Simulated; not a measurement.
Nudged elastic band run: Li$_{20}$Mg$_{4}$H

input.yaml

```yaml
crystal:
  lattice:
    - [-11.522859, 0.0, 0.0]
    - [0.0, -6.085649, 0.0]
    - [-2.001399, 0.0, 6.988258]
  atoms:
    - { symbol: Li, position: [0.49329918, 0.25007561, 0.01265191] }
    - { symbol: Li, position: [0.77971447, 0.24995166, 0.93423982] }
    - { symbol: Li, position: [0.15912858, 0.25003036, 0.67983193] }
    - { symbol: Li, position: [0.45060385, 0.24998578, 0.61312149] }
    - { symbol: Li, position: [0.83554059, 0.24981818, 0.33190506] }
    - { symbol: Mg, position: [0.11626646, 0.25060318, 0.27847209] }
    - { symbol: Li, position: [0.99974411, -0.00155844, 0.000332] }
    - { symbol: Li, position: [0.27986826, 0.00168049, 0.94870031] }
    - { symbol: Li, position: [0.6629648, -0.00255887, 0.66685819] }
    - { symbol: Li, position: [0.94557859, -0.00252314, 0.60680882] }
    - { symbol: Li, position: [0.33146847, -0.01022777, 0.34652184] }
    - { symbol: Mg, position: [0.6161539, 0.00010209, 0.26938636] }
    - { symbol: Li, position: [0.49962641, 0.75020713, -0.00595131] }
    - { symbol: Li, position: [0.78149855, 0.74972389, 0.93815454] }
    - { symbol: Li, position: [0.17182655, 0.75000166, 0.66059306] }
    - { symbol: Li, position: [0.43741672, 0.75011849, 0.60085333] }
    - { symbol: Li, position: [0.83237439, 0.74967673, 0.33484212] }
    - { symbol: Mg, position: [0.11007139, 0.75052802, 0.26942065] }
    - { symbol: Li, position: [1.00004756, 0.50203063, 7.674e-05] }
    - { symbol: Li, position: [0.28001508, 0.4984201, 0.94849686] }
    - { symbol: Li, position: [0.66289846, 0.50275628, 0.66680123] }
    - { symbol: Li, position: [0.94569852, 0.5027332, 0.60682858] }
    - { symbol: Li, position: [0.33133866, 0.51249913, 0.34729271] }
    - { symbol: Mg, position: [0.61587266, 0.49918459, 0.26953501] }
    - { symbol: H, position: [0.31587946, 0.75288502, 0.49319005] }
basis:
  ecutwfc: 420.0
kpoints:
  mp_grid: { grid: [2, 4, 3] }
hamiltonian:
  xc: pbe
  dispersion: d3bj
scf:
  occupations: { method: gaussian, width: 0.1 }
  lower_state_search: "off"
neb:
  images: 3
  f_tol: 0.03
  initial_path: linear
  max_iterations: 80
  final_atoms:
    - { symbol: Li, position: [0.49297881, 0.24969392, 0.00997263] }
    - { symbol: Li, position: [0.78084848, 0.24967111, 0.943381] }
    - { symbol: Li, position: [0.15855448, 0.2496573, 0.67331863] }
    - { symbol: Li, position: [0.44515176, 0.24969347, 0.60682433] }
    - { symbol: Li, position: [0.82924798, 0.24972763, 0.33354055] }
    - { symbol: Mg, position: [0.10984519, 0.24965014, 0.27171592] }
    - { symbol: Li, position: [1.00386085, -0.00648622, 0.00209046] }
    - { symbol: Li, position: [0.27714097, 0.00291545, 0.93590473] }
    - { symbol: Li, position: [0.66229937, -0.0010137, 0.67047749] }
    - { symbol: Li, position: [0.94260029, -0.00035254, 0.61077227] }
    - { symbol: Li, position: [0.32957478, -0.00134521, 0.33913838] }
    - { symbol: Mg, position: [0.61201181, -0.00214041, 0.27279603] }
    - { symbol: Li, position: [0.49415549, 0.74968765, -0.00023262] }
    - { symbol: Li, position: [0.78102776, 0.74968916, 0.94277955] }
    - { symbol: Li, position: [0.16795423, 0.74966195, 0.66052122] }
    - { symbol: Li, position: [0.43916425, 0.74969175, 0.60291689] }
    - { symbol: Li, position: [0.83693444, 0.74974241, 0.33648256] }
    - { symbol: Mg, position: [0.12260758, 0.74964879, 0.27990055] }
    - { symbol: Li, position: [1.00384307, 0.50581826, 0.00208736] }
    - { symbol: Li, position: [0.27714275, 0.4964144, 0.93591434] }
    - { symbol: Li, position: [0.662298, 0.50034067, 0.67049406] }
    - { symbol: Li, position: [0.94259287, 0.49971604, 0.610775] }
    - { symbol: Li, position: [0.32959375, 0.50065994, 0.33913868] }
    - { symbol: Mg, position: [0.6120366, 0.50157114, 0.27280017] }
    - { symbol: H, position: [0.25319813, 0.74965086, 0.41862101] }
  order_check: true
```

Run as:

```bash
$ dft run input.yaml --threads 4 --pin off --max-ram 10240MiB --backend cpu --events-out ev --progress --plain --runs-dir out
```

Output, in part (warnings, iteration lines):

```
NEB end point (image 0): max|allowed force component| = 2.648e-2 eV/Å (the criterion of neb.relax_end_points is 1.000e-2)
NEB end point (image 4): max|allowed force component| = 6.390e-3 eV/Å (the criterion of neb.relax_end_points is 1.000e-2)
NEB iter   1: max|band force component| = 2.202e-1 eV/Å  barrier→ = 0.1275 eV  barrier← = 0.0294 eV  CI = image 3  Δτ_max = 0.1009 Å  (39 SCF iters)
NEB iter   2: max|band force component| = 1.771e-1 eV/Å  barrier→ = 0.1037 eV  barrier← = 0.0056 eV  CI = image 3  Δτ_max = 0.1653 Å  (18 SCF iters)
NEB iter   3: max|band force component| = 1.027e-1 eV/Å  barrier→ = 0.0986 eV  barrier← = 0.0005 eV  CI = image 3  Δτ_max = 0.0383 Å  (18 SCF iters)
NEB iter   4: max|band force component| = 2.814e-2 eV/Å  barrier→ = 0.0991 eV  barrier← = 0.0010 eV  CI = image 3  CI's point: of a kind that is not told: the force calls were inconclusive, a negative curvature could not be distinguished from the path's own, the only one lies far off the path, or fixed occupations may fill a level only in part  Δτ_max = 0.0000 Å  (214 SCF iters)
```

It converged. The top lies less than 8 meV above the higher end, about what the thresholds resolve: that end is a shoulder or a very shallow well. By the program's own check the climbing image is of a kind that is not told: the force calls were inconclusive, a negative curvature could not be distinguished from the path's own, the only one lies far off the path, or fixed occupations may fill a level only in part (lowest curvatures found: -0.16 and 0.24 eV/Å²). Limits of this set-up: coarse k mesh, odd electron count without spin, a small cell, in which the defect meets its images, a typed lattice constant that wasn't relaxed here.

Final band (atoms are numbered from 1 in the order of the input):

| image | path coordinate (Å) | energy (eV) | Li16–H25 (Å) |
| --- | --- | --- | --- |
| 0 | 0.00 | 0.000 | 1.78 |
| 1 | 0.33 | 0.023 | 1.87 |
| 2 | 0.65 | 0.076 | 2.11 |
| 3 | 0.98 | 0.099 | 2.51 |
| 4 | 1.23 | 0.098 | 2.82 |

The run took 4.4 min on 4 threads of Intel(R) Xeon(R) Platinum 8488C (Sapphire Rapids), with other jobs on the host, peak memory 2.5 GiB.
